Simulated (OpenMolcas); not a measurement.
# Rh²⁺ among point charges: CASSCF and CASPT2 levels and susceptibility

How does a field of 4 point charges split the states of Rh²⁺, and what χT follows?

Method: state-averaged CASSCF and CASPT2, spin-orbit coupling by RASSI with atomic mean-field integrals. Code: OpenMolcas 26.06.

### 1 The atom as given

```
Species                           : Rh²⁺ (rhodium, Z = 45, 43 electrons)
Basis                             : ANO-RCC-VDZP [6s5p3d1f], 43 functions
Scalar Hamiltonian                : DKH2, point nucleus
Inactive shells                   : 1s 2s 2p 3s 3p 3d 4s 4p
Active space                      : 7 electrons in 5 orbitals (4d)
Some configurations of this space : 4d7
Orbitals                          : optimised for each spin and parity, averaged over all roots
```

Outer shells as boxes (Hund's rule):

4d7
```
4d [↑↓][↑↓][↑ ][↑ ][↑ ]
```

The ion sits among 4 point charges of -2.5 e arranged as a tetrahedron (Td), 2.26 Å from the ion.

Each step is its own input file, run in one work folder so that later steps find the files of earlier ones. Labels, J, g values, rates, χT and fits are worked out afterwards by a script from the matrices that RASSI stores.

### 2 Basis and integrals

Input file a.inp:

```
&GATEWAY
Coord
1

Rh 0.0 0.0 0.0
Basis=ANO-RCC-VDZP
Group=NoSym
NoMove
AngMom=0.0 0.0 0.0
AMFI
XField
4 Angstrom 0
1.304812 1.304812 1.304812 -2.500000
1.304812 -1.304812 -1.304812 -2.500000
-1.304812 1.304812 -1.304812 -2.500000
-1.304812 -1.304812 1.304812 -2.500000
&SEWARD
```

On the command line:

```
$ OMP_NUM_THREADS=1 MOLCAS_MEM=1689 MOLCAS_PROJECT=a pymolcas a.inp > a.log
```

Standard output:

```text
Basis set label: RH.ANO-RCC...6S5P3D1F.

      Electronic valence basis set:
      ------------------
      Associated Effective Charge  45.000000 au
      Associated Actual Charge     45.000000 au
      Nuclear Model: Point charge

      Shell  nPrim  nBasis  Cartesian Spherical Contaminant
         s      21       6        X
         p      18       5        X
         d      13       3                 X
         f       6       1                 X
                  Relativistic Douglas-Kroll-Hess integrals:
                    - DKH order of Hamiltonian: 2
                    - DKH order of Properties : 0
                  Atomic mean-field integrals
```

### 3 Reference wave functions, quartets, 10 roots

Input file a.inp:

```
&RASSCF
FileOrb=start.orb
Symmetry=1
Spin=4
nActEl=7 0 0
Inactive=18
Ras2=5
CIRoot=10 10 1
SDav=10
CIMx=300
Iter=120 100
PrWF=0.3
OrbListing=Nothing
MaxOrb=0
>>> COPY $Project.JobIph JOB001
```

start.orb holds the contracted functions of the basis, ordered by shell, or the orbitals of the step before.

Standard output:

```text
Wave function specifications:
      -----------------------------

      Number of closed shell electrons          36
      Number of electrons in active shells       7
      Max number of holes in RAS1 space          0
      Max nr of electrons in RAS3 space          0
      Number of inactive orbitals               18
      Number of active orbitals                  5
      Number of secondary orbitals              20
      Spin quantum number                      1.5
      State symmetry                             1
Orbital specifications:
      -----------------------

      Symmetry species                           1
                                                 a
      Frozen orbitals                            0
      Inactive orbitals                         18
      Active orbitals                            5
      RAS1 orbitals                              0
      RAS2 orbitals                              5
      RAS3 orbitals                              0
      Secondary orbitals                        20
      Deleted orbitals                           0
      Number of basis functions                 43
      Number of CSFs                            10
      Number of root(s) required                10
      Iter CI   SX   CI       RASSCF       Energy    max ROT     max BLB   max BLB  Level Ln srch  Step   QN
          iter iter root      energy       change     param      element    value   shift minimum  type update
 Nr of preliminary CI iterations:   1
      Total energies have been shifted. Add                -4000.00 au
        1   1    7    0  -784.19052452    0.00E+00  -9.65E-02   20  33 1  2.39E-01*  0.17   0.00    SX    NO
        2   1    7    0  -784.28726215   -9.67E-02*  3.71E-02   18  31 1  1.20E-01*  0.29   0.00    SX    NO
        3   1    7    0  -784.30301597   -1.58E-02*  1.43E-02   16  29 1 -3.92E-02*  0.23   0.00    SX    NO
        4   1    7    0  -784.30581793   -2.80E-03*  8.80E-03   17  30 1  1.76E-02*  0.25   0.00    SX    NO
        5   1    7    0  -784.30640731   -5.89E-04*  2.80E-03   16  29 1 -8.80E-03*  0.24   0.81    QN   YES
        6   1    6    0  -784.30654640   -1.39E-04*  2.49E-03   19  28 1  1.79E-03*  0.24   1.38    QN   YES
        7   1    5    0  -784.30656556   -1.92E-05*  2.69E-04   20  33 1 -2.48E-04*  0.25   1.07    QN   YES
        8   1    5    0  -784.30656582   -2.60E-07*  3.23E-05   22  35 1 -6.85E-05   0.25   1.13    QN   YES
        9   1    4    0  -784.30656583   -9.61E-09   7.66E-06   21  34 1  1.27E-05   0.25   1.18    QN   YES
      Convergence after  9 iterations
       10   1    4    0  -784.30656583   -5.16E-10   7.66E-06   21  34 1  2.26E-06   0.25   1.18    QN   YES
      Natural orbitals and occupation numbers for root  1
      sym 1:   1.000000   2.000000   1.000000   1.000000   2.000000
      Natural orbitals and occupation numbers for root  2
      sym 1:   1.717985   1.717985   1.282015   1.000000   1.282015
      Natural orbitals and occupation numbers for root  3
      sym 1:   1.254526   1.745474   1.000000   1.745474   1.254526
::    RASSCF root number  1 Total energy:  -4784.33751167
::    RASSCF root number  2 Total energy:  -4784.32646556
::    RASSCF root number  3 Total energy:  -4784.32646556
::    RASSCF root number  4 Total energy:  -4784.32646556
::    RASSCF root number  5 Total energy:  -4784.31826119
::    RASSCF root number  6 Total energy:  -4784.31826119
::    RASSCF root number  7 Total energy:  -4784.31826119
::    RASSCF root number  8 Total energy:  -4784.26465546
::    RASSCF root number  9 Total energy:  -4784.26465546
::    RASSCF root number 10 Total energy:  -4784.26465546
```

### 4 CASSCF: doublets, 40 roots

Input file a.inp:

```
&RASSCF
FileOrb=start.orb
Symmetry=1
Spin=2
nActEl=7 0 0
Inactive=18
Ras2=5
CIRoot=40 40 1
SDav=40
CIMx=300
Iter=120 100
PrWF=0.3
OrbListing=Nothing
MaxOrb=0
>>> COPY $Project.JobIph JOB002
```

On the command line:

```
$ OMP_NUM_THREADS=1 MOLCAS_MEM=1689 MOLCAS_PROJECT=a pymolcas a.inp > a.log
```

Standard output:

```text
Wave function specifications:
      -----------------------------

      Number of closed shell electrons          36
      Number of electrons in active shells       7
      Max number of holes in RAS1 space          0
      Max nr of electrons in RAS3 space          0
      Number of inactive orbitals               18
      Number of active orbitals                  5
      Number of secondary orbitals              20
      Spin quantum number                      0.5
      State symmetry                             1
Orbital specifications:
      -----------------------

      Symmetry species                           1
                                                 a
      Frozen orbitals                            0
      Inactive orbitals                         18
      Active orbitals                            5
      RAS1 orbitals                              0
      RAS2 orbitals                              5
      RAS3 orbitals                              0
      Secondary orbitals                        20
      Deleted orbitals                           0
      Number of basis functions                 43
      Number of CSFs                            40
      Number of root(s) required                40
      Iter CI   SX   CI       RASSCF       Energy    max ROT     max BLB   max BLB  Level Ln srch  Step   QN
          iter iter root      energy       change     param      element    value   shift minimum  type update
 Nr of preliminary CI iterations:   1
      Total energies have been shifted. Add                -4000.00 au
        1   1    6    0  -784.21616985    0.00E+00  -4.69E-03   23  36 1 -9.86E-03*  0.24   0.00    SX    NO
        2   1    6    0  -784.21636956   -2.00E-04*  1.26E-03   16  31 1 -6.61E-03*  0.24   0.00    SX    NO
        3   1    6    0  -784.21639582   -2.63E-05*  7.27E-04   16  31 1  1.60E-03*  0.24   0.00    SX    NO
        4   1    6    0  -784.21640079   -4.96E-06*  3.35E-04   16  31 1 -1.09E-03*  0.24   0.00    SX    NO
        5   1    6    0  -784.21640182   -1.03E-06*  9.19E-05   16  31 1  4.14E-04*  0.24   0.71    QN   YES
        6   1    4    0  -784.21640209   -2.71E-07* -4.28E-05   19  28 1  4.46E-05   0.24   1.07    QN   YES
        7   1    4    0  -784.21640210   -1.19E-08* -2.70E-05   19  28 1  1.73E-05   0.24   1.56    QN   YES
        8   1    3    0  -784.21640211   -2.32E-09   1.11E-06   23  36 1  2.64E-06   0.24   1.03    QN   YES
      Convergence after  8 iterations
        9   1    3    0  -784.21640211   -1.09E-11   1.11E-06   23  36 1  4.40E-07   0.24   1.03    QN   YES
      Natural orbitals and occupation numbers for root  1
      sym 1:   1.058554   1.840969   1.175638   1.083252   1.841587
      Natural orbitals and occupation numbers for root  2
      sym 1:   1.153075   1.841587   1.035992   1.128378   1.840969
      Natural orbitals and occupation numbers for root  3
      sym 1:   1.121010   1.692007   1.199373   1.128132   1.859478
::    RASSCF root number  1 Total energy:  -4784.26601005
::    RASSCF root number  2 Total energy:  -4784.26601005
::    RASSCF root number  3 Total energy:  -4784.26585883
::    RASSCF root number  4 Total energy:  -4784.26585883
::    RASSCF root number  5 Total energy:  -4784.26585883
::    RASSCF root number  6 Total energy:  -4784.26391787
::    RASSCF root number  7 Total energy:  -4784.25974716
::    RASSCF root number  8 Total energy:  -4784.25974716
::    RASSCF root number  9 Total energy:  -4784.25974716
::    RASSCF root number 10 Total energy:  -4784.24625142
::    RASSCF root number 11 Total energy:  -4784.24625142
::    RASSCF root number 12 Total energy:  -4784.24625142
::    RASSCF root number 13 Total energy:  -4784.24470490
::    RASSCF root number 14 Total energy:  -4784.24470490
::    RASSCF root number 15 Total energy:  -4784.24470490
::    RASSCF root number 16 Total energy:  -4784.24051947
::    RASSCF root number 17 Total energy:  -4784.24051947
::    RASSCF root number 18 Total energy:  -4784.23799641
::    RASSCF root number 19 Total energy:  -4784.23799641
::    RASSCF root number 20 Total energy:  -4784.23799641
::    RASSCF root number 21 Total energy:  -4784.23606532
::    RASSCF root number 22 Total energy:  -4784.23606532
::    RASSCF root number 23 Total energy:  -4784.23606532
::    RASSCF root number 24 Total energy:  -4784.23040750
::    RASSCF root number 25 Total energy:  -4784.23040750
::    RASSCF root number 26 Total energy:  -4784.23040750
::    RASSCF root number 27 Total energy:  -4784.22584586
::    RASSCF root number 28 Total energy:  -4784.22584586
::    RASSCF root number 29 Total energy:  -4784.18534301
::    RASSCF root number 30 Total energy:  -4784.18227777
```

(Part 1 of 2 ends here.)

Timing: of two timed runs behind this, the shorter needed 4.2 s of wall time and the longer 12 s, on one thread of Arm Neoverse V1 or Arm Neoverse V2. The hosts were shared, so the times are rough.
